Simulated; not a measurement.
# NH2 on Mo (100)

Aim: for Mo, prepare the clean (100) slab, then find where and how strongly NH2 adsorbs.

The COD entry's cell or inner coordinates are ideal or old and differ from later refinements, so a difference from it is no clean test against experiment.

Method: DFT PBE+D3(BJ), scalar-relativistic, plane waves, PAW.

3 further runs of the same task are left out: 2 that didn't finish, 1 set aside as unsound or not needed.

## 1. The starting structure

It takes space group Im-3m (No. 229, cubic). Conventional cell: a = 3.130 Å, b = 3.130 Å, c = 3.130 Å, α = 90.00°, β = 90.00°, γ = 90.00°. Around Mo (site symmetry m-3m) lie 8 Mo at 2.71 Å.

Coordinates:

```cif
data_structure
_symmetry_space_group_name_H-M 'P 1'
_symmetry_Int_Tables_number 1
_cell_length_a 2.7108
_cell_length_b 2.7108
_cell_length_c 2.7108
_cell_angle_alpha 109.471
_cell_angle_beta 109.471
_cell_angle_gamma 109.471
_cell_volume 15.34
loop_
_atom_site_label
_atom_site_type_symbol
_atom_site_fract_x
_atom_site_fract_y
_atom_site_fract_z
_atom_site_occupancy
Mo1 Mo 0.00000 0.00000 0.00000 1
```

It is the result of an earlier relaxation at this level (volume 15.34 Å³/atom; gap on the mesh: none (metal)).

## 2. The slab

Planes are indexed in the bulk's conventional cell (Im-3m (No. 229)), a = 3.130 Å, b = 3.130 Å, c = 3.130 Å, α = 90.00°, β = 90.00°, γ = 90.00°.

A (100) slab, 6.3 Å thick as cut, with 17 Å of vacuum, in a 2×2 surface cell; its outer planes are Mo (top) and Mo (bottom).

The slab as cut. Layers, bottom to top:

| plane | atoms per cell | height over the lowest (Å) |
| --- | --- | --- |
| 1 | Mo4 | 0.00 |
| 2 | Mo4 | 1.57 |
| 3 | Mo4 | 3.13 |
| 4 | Mo4 | 4.70 |
| 5 | Mo4 | 6.26 |

## 3. The clean surface, relaxed

input.yaml

```yaml
crystal:
  lattice:
    - [6.2604336858, 0.0, 0.0]
    - [0.0, 6.2604336858, 0.0]
    - [0.0, 0.0, 23.2604336858]
  atoms:
    - { symbol: Mo, position: [0.25, 0.75, 0.3654274084] }
    - { symbol: Mo, position: [0.25, 0.25, 0.3654274084] }
    - { symbol: Mo, position: [0.75, 0.75, 0.3654274084] }
    - { symbol: Mo, position: [0.75, 0.25, 0.3654274084] }
    - { symbol: Mo, position: [0.5, 0.5, 0.4327137042] }
    - { symbol: Mo, position: [0.5, 0.0, 0.4327137042] }
    - { symbol: Mo, position: [0.0, 0.5, 0.4327137042] }
    - { symbol: Mo, position: [0.0, 0.0, 0.4327137042] }
    - { symbol: Mo, position: [0.75, 0.25, 0.5] }
    - { symbol: Mo, position: [0.75, 0.75, 0.5] }
    - { symbol: Mo, position: [0.25, 0.25, 0.5] }
    - { symbol: Mo, position: [0.25, 0.75, 0.5] }
    - { symbol: Mo, position: [0.0, 0.0, 0.5672862958] }
    - { symbol: Mo, position: [0.0, 0.5, 0.5672862958] }
    - { symbol: Mo, position: [0.5, 0.0, 0.5672862958] }
    - { symbol: Mo, position: [0.5, 0.5, 0.5672862958] }
    - { symbol: Mo, position: [0.25, 0.75, 0.6345725916] }
    - { symbol: Mo, position: [0.25, 0.25, 0.6345725916] }
    - { symbol: Mo, position: [0.75, 0.75, 0.6345725916] }
    - { symbol: Mo, position: [0.75, 0.25, 0.6345725916] }
basis:
  ecutwfc: 420
kpoints:
  mp_grid: { grid: [5, 5, 1] }
hamiltonian:
  xc: pbe
  dispersion: d3bj
scf:
  occupations: { method: gaussian, width: 0.1 }
output:
  forces: true
  eigenvalues: true
  write_density: true
  write_potential: true
  elf: true
  volumetric_format: npy
relax:
  adjacent_minimum: "off"
  f_tol: 0.03
  max_steps: 70
  constraints: [{ sites: [0, 1, 2, 3, 4, 5, 6, 7] }]
efield:
  axis: 3
  dipole_correction: true
  ramp_width: 0.04
```

The run is started by

```bash
$ dft run input.yaml --threads 4 --pin off --max-ram 10240MiB --backend cpu --events-out ev --progress --plain --runs-dir out
```

Output:

```text
Warning: RAYON_NUM_THREADS=4 ignored (pool sized by the plan → 4); use --threads N
Engine: dft, x86_64-unknown-linux-gnu
Pseudopotentials: kind: paw
Pseudopotential: Mo, paw, valence charge 14, recommended cutoff 420 eV (normal), Mo.paw
Functional definition: PBE
  parameter kappa = 0.804
  parameter beta = 0.06672455060314922
  exchange = pbe_x(kappa = kappa, mu = beta*pi^2/3)
  correlation = pbe_c(beta = beta)
Crystal: 20 atoms, lattice volume = 911.647 Å³
Basis set: ecut = 420 eV, 17833 PW (Γ), exchange–correlation on 90×90×320 points (8 copies of the dense FFT grid, shifted against one another)
Bands: 168, of which v1, the nominal top of the filled ones, is band 140 counted from 1 (139 counted from 0)
Symmetry: 32 space group operations
k-points: 6 of 25
Non-local potential: Mo, projectors of the file, l = 0: 3, l = 1: 2, l = 2: 2, l = 3: 1
PAW form: soft (Blöchl's): semilocal exchange-correlation on the pseudo side does not see the compensation charge
PAW one-centre angular grid: Mo, 590 points (default); XC on 64 Gauss nodes
Initial density: superposition of atomic densities (neutral atoms: chi_scale 0, normalization atom), corrected by the library's trained network
Initial wavefunctions: pseudopotential atomic-orbital guess
Functional: x = pbe(κ = 0.804, μ = 0.2195149727645171), c = pbe(β = 0.06672455060314922)
SCF iter   1: F=—  HF=-99113.572276 eV  |F-HF|=—  |Δ(HF+E_count)|=         —  Δρ=8.61e-3  dr2=2.65e0  ethr=1.77e-3  p=0.000 e·Å  D=2.80e-14 V/Å  ΔV_dip=-0.00 eV  dr2_dipole=2.35e-9  V_vac-E_F(+/−)=4.03/4.03 eV  ⟨swp⟩=10.0  Hψ=5034  notcnv=0
efield: sawtooth ramp at fractional position 0.9800 (placed from the atoms, in the widest stretch of the axis that holds none; the zero of the levels goes with the place), width 0.0400; the density the first Hamiltonian is built on has a dipole p = 0.000 e·Å; the dipole correction subtracts the counter field D = 2.80e-14 V/Å, which shifts the + side's vacuum level by -0.00 eV against the − side's; the planar-averaged density in the ramp window peaks in size at 1.1e-5 e/Å³
preconditioner: auto → LDOS  [metal: Δε(μ)=0.010 eV  Ē_g=3.542 eV  σ=0.100 eV  W_gap=0.06  n_scr=156 (ndim 8)  ℏωp=13.5 eV  f_vac=0.570  D(μ)=44.00/eV (n_scr^D=396)  β→1.0]
SCF iter   2: F=—  HF=-99113.415116 eV  |F-HF|=—  |Δ(HF+E_count)|=   1.57e-1  Δρ=3.12e-3  dr2=3.47e-1  ethr=9.45e-4  p=0.000 e·Å  D=6.16e-7 V/Å  ΔV_dip=-0.00 eV  dr2_dipole=3.70e-10  V_vac-E_F(+/−)=3.99/3.99 eV  ⟨swp⟩=2.0  Hψ=1204  notcnv=0  defer=102
SCF iter   3: F=—  HF=-99113.410587 eV  |F-HF|=—  |Δ(HF+E_count)|=   4.53e-3  Δρ=1.69e-3  dr2=5.21e-2  ethr=1.24e-4  p=0.000 e·Å  D=6.51e-7 V/Å  ΔV_dip=-0.00 eV  dr2_dipole=1.59e-10  V_vac-E_F(+/−)=4.00/4.00 eV  ⟨swp⟩=2.0  Hψ=1243  notcnv=0  defer=102
SCF iter   4: F=—  HF=-99113.405922 eV  |F-HF|=—  |Δ(HF+E_count)|=   4.67e-3  Δρ=4.96e-4  dr2=6.61e-3  ethr=1.86e-5  p=0.000 e·Å  D=3.92e-7 V/Å  ΔV_dip=-0.00 eV  dr2_dipole=2.41e-10  V_vac-E_F(+/−)=4.01/4.01 eV  ⟨swp⟩=2.2  Hψ=1259  notcnv=0  defer=102
SCF iter   5: F=—  HF=-99113.405052 eV  |F-HF|=—  |Δ(HF+E_count)|=   8.69e-4  Δρ=1.28e-4  dr2=3.37e-4  ethr=2.36e-6  p=0.000 e·Å  D=2.39e-7 V/Å  ΔV_dip=-0.00 eV  dr2_dipole=1.46e-10  V_vac-E_F(+/−)=4.01/4.01 eV  ⟨swp⟩=2.2  Hψ=1383  notcnv=0  defer=61
SCF iter   6: F=-99113.405048 eV  HF=-99113.405048 eV  |F-HF|=4.39e-7  |Δ(HF+E_count)|=   4.19e-6  Δρ=2.90e-5  dr2=2.20e-5  ethr=8.04e-9  p=0.000 e·Å  D=1.65e-7 V/Å  ΔV_dip=-0.00 eV  dr2_dipole=7.18e-11  V_vac-E_F(+/−)=4.02/4.02 eV  ⟨swp⟩=22.0  Hψ=11262  notcnv=0
SCF 1 converged in 6 iterations: F = -99113.405048 eV  dr2 = 2.20e-5
relax step   1: F+E_penalty+E_count = -99113.40504779 eV  Δ(F+E_penalty+E_count) = +0.000e0 eV  max|allowed force component| = 1.129e0 eV/Å  Δτ_max = 0.0000 Å  (6 SCF iters, dr2 threshold 2.25e-5 eV, accepted)
[... 13 lines left out ...]
relax step   2: F+E_penalty+E_count = -99113.66772955 eV  Δ(F+E_penalty+E_count) = -2.627e-1 eV  max|allowed force component| = 1.003e0 eV/Å  Δτ_max = 0.1947 Å  (7 SCF iters, dr2 threshold 7.96e-5 eV, accepted)
[... 10 lines left out ...]
relax step   3: F+E_penalty+E_count = -99113.87577379 eV  Δ(F+E_penalty+E_count) = -2.080e-1 eV  max|allowed force component| = 1.886e-1 eV/Å  Δτ_max = 0.0600 Å  (6 SCF iters, dr2 threshold 6.29e-5 eV, accepted)
[... 12 lines left out ...]
relax step   4: F+E_penalty+E_count = -99113.88017499 eV  Δ(F+E_penalty+E_count) = -4.401e-3 eV  max|allowed force component| = 4.522e-2 eV/Å  Δτ_max = 0.0305 Å  (8 SCF iters, dr2 threshold 2.22e-6 eV, accepted)
[... 11 lines left out ...]
relax step   5: F+E_penalty+E_count = -99113.88216823 eV  Δ(F+E_penalty+E_count) = -1.993e-3 eV  max|allowed force component| = 2.873e-3 eV/Å  Δτ_max = 0.0130 Å  (8 SCF iters, accepted)
WARN: The output density's exchange-correlation potential varies sharply where the density is thin. Do not read a vacuum level from v_tot or v_xc, or from such a field of the output density. On a cell that repeats whose density bears no net charge and no dipole along the vacuum's axis use v_es (v_loc + v_h of the components); under efield.dipole_correction with no amplitude use v_es + v_field, which holds any external_charges[].barrier, or the levels of the report's work_function block, which leave it out; under a non-zero efield.amplitude the vacuum is tilted and has no level; on a cell that repeats and bears such a dipole with no correction it is tilted too, and efield.dipole_correction with no amplitude gives each side of its ramp a level where efield: is served; in a cell that repeats whose density bears a net charge (total_charge, or a fill off its count) it is curved and has none; of a slab under crystal.periodic whose density bears no net charge use v_es, which has a level on each side, short of where the two are joined; of another it falls or rises all the way out and has none; of a slab beside external_charges read slab_vacuum_level instead, which it has where they leave it neutral. The grid or the basis barely resolves most such structure, and the values can differ between equally converged runs; as a rule a tighter scf.convergence.dr2_threshold does not remove it. Where the density itself ripples (under the LDA too) a higher basis.ecutwfc lessens it. The files hold the spikes' plane waves up to the density's cutoff. Files: v_tot_of_output_density and the like, and their columns of v_z.tsv (output.write_potential); v_xc_of_output_density and the like, and their columns of v_comp_z.tsv (output.write_potential_components). Measured: with its Gaussian average of σ = 0.25 Å subtracted twice, the exchange-correlation potential is over 0.1 eV at 2042 of the grid points where the equally averaged density (valence and model cores) is under 1e-3 e/Å³, and 0.585 eV at the most among them, at an averaged density of 2.7e-8 e/Å³. The input density's (outcome.potential() and, of a run that writes arrays, v_tot and v_xc) is over 0.1 eV, so measured, at 25 points of its own thin density, 0.151 eV at the most. See output.write_potential in the manual, Limitations
SCF converged after 8 iterations
Free energy (F): -99113.882168 eV
Harris-Foulkes:  -99113.882168 eV  (|F-HF|=7.28e-11)
Internal energy: -99113.693252 eV  (E = F + TS)
E sigma→0 (E₀):  -99113.787710 eV
Entropy (-TS):   -0.188917 eV (-9.446 meV/atom)
Fermi energy:    4.682261 eV
Dipole field:    D = 0.006579 V/Å  (p = 0.033145 e·Å, saw-weighted, corrected)
Work function:   Φ+ = 3.8925 eV   Φ− = 4.0456 eV
Levels:          The Fermi level and band energies are counted from a zero that moves with the ramp; work functions are not
--- Per-component energies (eV) ---
  E_band       = -5619.397885
  E_kinetic    = 8808.221885
  E_local      = -331653.036430  (includes V_loc(G=0)·N_el)
  E_nonlocal   = 2875.549784
  E_hartree    = 160897.105991
  E_xc         = -3653.250182
  E_vxc        = -4557.535393  (∫ρ·V_xc dr)
  E_paw        = -64030.834599  (= ΣΔE_a)
  E_vpaw       = -2886.927870  (= ΣTr[D̂ρ^β])
  E_aug_tail   = 0.000879  (compensation charges beyond the density's cutoff)
  E_efield     = 0.000109  (sawtooth field / dipole correction)
  E_vefield    = 0.053870  (∫n·V_field dr)
  E_ewald      = 127652.705805
  E_disp       = -10.156494  (pairwise vdW)
  E_smearing   = -0.188917  (= −TS)
  E_closure    = 0.000000  (closes the sum)
  Σ components = -99113.882168   (vs F -99113.882168, Δ=0.00e0)
--- Forces (eV/Å), atoms counted from 1 ---
  atom   1  Mo    -0.00000000     0.00000000     0.94131100
  atom   2  Mo    -0.00000000     0.00000000     0.94131100
  atom   3  Mo    -0.00000000     0.00000000     0.94131100
  atom   4  Mo    -0.00000000    -0.00000000     0.94131100
  atom   5  Mo     0.00000000    -0.00000000    -0.94155144
  atom   6  Mo     0.00000000    -0.00000000    -0.94155144
  atom   7  Mo     0.00000000    -0.00000000    -0.94155144
  atom   8  Mo     0.00000000     0.00000000    -0.94155144
  atom   9  Mo    -0.00000000     0.00000000     0.00250595
  atom  10  Mo    -0.00000000     0.00000000     0.00250595
  atom  11  Mo    -0.00000000     0.00000000     0.00250595
  atom  12  Mo    -0.00000000     0.00000000     0.00250595
  atom  13  Mo    -0.00000000    -0.00000000    -0.00287333
  atom  14  Mo    -0.00000000    -0.00000000    -0.00287333
  atom  15  Mo    -0.00000000     0.00000000    -0.00287333
  atom  16  Mo    -0.00000000     0.00000000    -0.00287333
  atom  17  Mo     0.00000000     0.00000000     0.00064238
  atom  18  Mo     0.00000000     0.00000000     0.00064238
  atom  19  Mo     0.00000000     0.00000000     0.00064238
  atom  20  Mo     0.00000000     0.00000000     0.00064238
  max |Σ_I F_I| component: 1.38e-4 eV/Å
--- Band table (eV; the first three rows and the last of 6) ---
  k-point 0: bands = ["-56.5241", "-56.3915", "-56.3915", "-56.3683", "-56.2930", "-56.2131", "-56.2131", "-56.2066", "-56.1895", "-56.1636", "-56.1636", "-56.1394", "-56.0982", "-56.0982", "-56.0765", "-56.0305", "-55.9233", "-55.9233", "-55.9002", "-55.8410", "-31.1518", "-31.1518", "-31.1503", "-31.1503", "-31.0904", "-31.0904", "-30.8076", "-30.8076", "-30.7916", "-30.7916", "-30.7837", "-30.7104", "-30.7104", "-30.6441", "-30.6441", "-30.5677", "-30.5465", "-30.4278", "-30.4278", "-30.4177", "-30.4083", "-30.4083", "-30.3914", "-30.3914", "-30.3545", "-30.3545", "-30.3291", "-30.2435", "-30.2435", "-30.2319", "-30.2042", "-30.2042", "-30.1979", "-30.1663", "-30.1663", "-30.1525", "-30.1525", "-30.0842", "-30.0341", "-30.0075", "-30.0075", "-29.9221", "-29.9221", "-29.9065", "-29.9065", "-29.8658", "-29.8658", "-29.8316", "-29.8316", "-29.8075", "-29.8075", "-29.7940", "-29.7372", "-29.7372", "-29.6485", "-29.6485", "-29.6461", "-29.6461", "-29.5918", "-29.5918", "-1.8769", "-0.5366", "-0.3557", "-0.3557", "-0.2650", "-0.2380", "-0.2367", "-0.2367", "-0.0733", "0.0256", "0.5004", "0.5970", "0.5970", "1.0713", "1.1806", "1.1806", "1.2039", "1.3117", "1.3371", "1.3371", "1.6158", "1.6158", "1.6989", "1.6989", "1.7509", "1.7509", "1.7599", "1.8973", "1.8973", "2.3258", "2.3631", "2.3631", "2.4136", "2.4136", "2.4244", "2.7107", "2.7107", "2.8126", "2.8126", "3.1469", "3.1469", "3.3986", "3.3986", "3.5558", "3.6977", "3.6977", "3.8428", "3.8428", "3.8712", "3.8712", "4.0574", "4.0574", "4.3920", "4.5085", "4.5225", "4.5225", "4.5378", "4.5378", "4.6130", "4.6265", "4.6265", "4.6578", "5.1032", "5.1032", "5.4503", "5.4503", "5.8043", "5.8043", "5.8762", "5.8762", "5.9553", "5.9889", "6.0762", "6.0762", "6.1680", "6.2449", "6.2449", "6.2716", "6.4942", "6.4942", "6.5636", "6.5636", "6.7075", "6.7595", "6.7668", "6.7668", "6.8746", "7.0815"]
[... 3 lines left out ...]
--- Relaxed structure (5 steps of the walk, 5 accepted, 0 SCFs on fresh bases) ---
  F+E_penalty+E_count = -99113.88216823 eV   max|allowed force component| = 2.873e-3 eV/Å
  atoms:
    - { symbol: Mo, position: [0.25000000000000006, 0.7500000000000001, 0.36542740840000004] }
    - { symbol: Mo, position: [0.25000000000000006, 0.25000000000000006, 0.36542740840000004] }
    - { symbol: Mo, position: [0.7500000000000001, 0.7500000000000001, 0.36542740840000004] }
    - { symbol: Mo, position: [0.7500000000000001, 0.25000000000000006, 0.36542740840000004] }
    - { symbol: Mo, position: [0.5000000000000001, 0.5000000000000001, 0.43271370420000005] }
    - { symbol: Mo, position: [0.5000000000000001, 0.0, 0.43271370420000005] }
    - { symbol: Mo, position: [0.0, 0.5000000000000001, 0.43271370420000005] }
    - { symbol: Mo, position: [0.0, 0.0, 0.43271370420000005] }
    - { symbol: Mo, position: [0.7500000000000001, 0.25000000000000006, 0.498688369999713] }
    - { symbol: Mo, position: [0.7500000000000001, 0.7500000000000001, 0.498688369999713] }
    - { symbol: Mo, position: [0.25000000000000006, 0.25000000000000006, 0.498688369999713] }
    - { symbol: Mo, position: [0.25000000000000006, 0.7500000000000001, 0.498688369999713] }
    - { symbol: Mo, position: [0.0, 1.7689025610709725e-34, 0.5687687344328922] }
    - { symbol: Mo, position: [-6.844883823274633e-34, 0.5000000000000001, 0.5687687344328922] }
    - { symbol: Mo, position: [0.5000000000000001, 3.6147139291450307e-34, 0.5687687344328922] }
    - { symbol: Mo, position: [0.5000000000000001, 0.5000000000000001, 0.5687687344328922] }
    - { symbol: Mo, position: [0.25000000000000006, 0.7500000000000001, 0.6281409604224083] }
    - { symbol: Mo, position: [0.25000000000000006, 0.25000000000000006, 0.6281409604224083] }
    - { symbol: Mo, position: [0.7500000000000001, 0.7500000000000001, 0.6281409604224083] }
    - { symbol: Mo, position: [0.7500000000000001, 0.25000000000000006, 0.6281409604224083] }
```

It took 79 s on 4 threads of Intel Xeon 6975P-C (Granite Rapids), shared host; peak memory 3.1 GiB.

Step by step:

| step | E - E(step 1) (eV/cell) | largest force component (eV/Å) |
| --- | --- | --- |
| 1 | 0.0000 | 1.1287 |
| 2 | -0.2627 | 1.0034 |
| 3 | -0.4707 | 0.1886 |
| 4 | -0.4751 | 0.0452 |
| 5 | -0.4771 | 0.0029 |

Step 1 is the start.

The cell repeats along c, and a dipole correction in the vacuum removes the field between the copies.

Atoms 1, 2, 3, 4, 5, 6, 7, 8 (counted from 1; the input counts from 0) are held at their places.

Read from this run: work function 3.89 eV (top face), 4.05 eV (bottom face); dipole along +c 0.033 e·Å per cell.

Plane-averaged electrostatic potential energy of an electron across the slab, counted from the Fermi level:

(z (Å), V (eV)): (2.62, 4.05), (2.91, 4.05), (3.20, 4.04), (3.78, 4.04), (4.07, 4.04), (4.36, 4.04), (4.65, 4.04), (5.23, 4.01), (5.52, 3.99), (5.82, 3.93), (6.11, 3.83), (6.69, 3.31), (6.98, 2.68), (7.27, 1.50), (7.56, -0.94), (8.14, -12.27), (8.43, -15.89), (8.72, -15.02), (9.01, -11.06), (9.59, -11.73), (9.89, -15.69), (10.18, -16.37), (10.47, -13.29), (11.05, -11.32), (11.34, -15.16), (11.63, -16.63), (11.92, -14.07), (12.50, -8.48), (12.79, -12.25), (13.08, -16.07), (13.37, -16.44), (13.96, -12.55), (14.25, -14.48), (14.54, -16.40), (14.83, -14.54), (15.41, -3.01), (15.70, 0.60), (15.99, 2.17), (16.28, 2.98), (16.86, 3.63), (17.15, 3.76), (17.45, 3.82), (17.74, 3.85), (18.32, 3.88), (18.61, 3.89), (18.90, 3.89), (19.19, 3.89), (19.77, 3.89), (20.06, 3.89), (20.35, 3.89)

Density in a lattice plane of the grid's cell (edges 6.26 and 23.26 Å, at 0.250 of the third edge), which holds Mo.

Ten even steps from ' ' (0.00 e/Å³) to '@' (4.50 e/Å³):
```
            
            
            
            
            
            
  ++++  ++++
  ----  ----
            
  @@@@  @@@@
            
  ....  ....
  ####  ####
            
            
            
            
            
            
            
```
Columns run along the first of these edges and rows up along the second, over one cell in 6 and 20 even steps from the bottom left corner. Atoms in the plane (fractional): Mo at (0.25, 0.37), Mo at (0.75, 0.37), Mo at (0.75, 0.50), Mo at (0.25, 0.50), Mo at (0.25, 0.63), Mo at (0.75, 0.63).

ELF in the same plane.

Values, 12 rows by 6 columns:
```
0.00 0.00 0.00 0.00 0.00 0.00
0.00 0.00 0.00 0.00 0.00 0.00
0.04 0.02 0.02 0.04 0.02 0.02
0.33 0.29 0.29 0.33 0.29 0.29
0.41 0.28 0.28 0.41 0.28 0.28
0.37 0.70 0.70 0.37 0.70 0.70
0.37 0.32 0.32 0.37 0.32 0.32
0.34 0.47 0.47 0.34 0.47 0.47
0.07 0.03 0.03 0.07 0.03 0.03
0.00 0.00 0.00 0.00 0.00 0.00
0.00 0.00 0.00 0.00 0.00 0.00
0.00 0.00 0.00 0.00 0.00 0.00
```
Columns run along the first of these edges and rows up along the second, over one cell in 6 and 12 even steps from the bottom left corner. Atoms in the plane (fractional): Mo at (0.25, 0.37), Mo at (0.75, 0.37), Mo at (0.75, 0.50), Mo at (0.25, 0.50), Mo at (0.25, 0.63), Mo at (0.75, 0.63).

Both are smooth fields of the valence electrons: close to the nuclei they are not physical.

Outside the cores ELF peaks at 0.48 between the atoms, 1.7 Å from Mo.

(Part 1 of 3 ends here.)
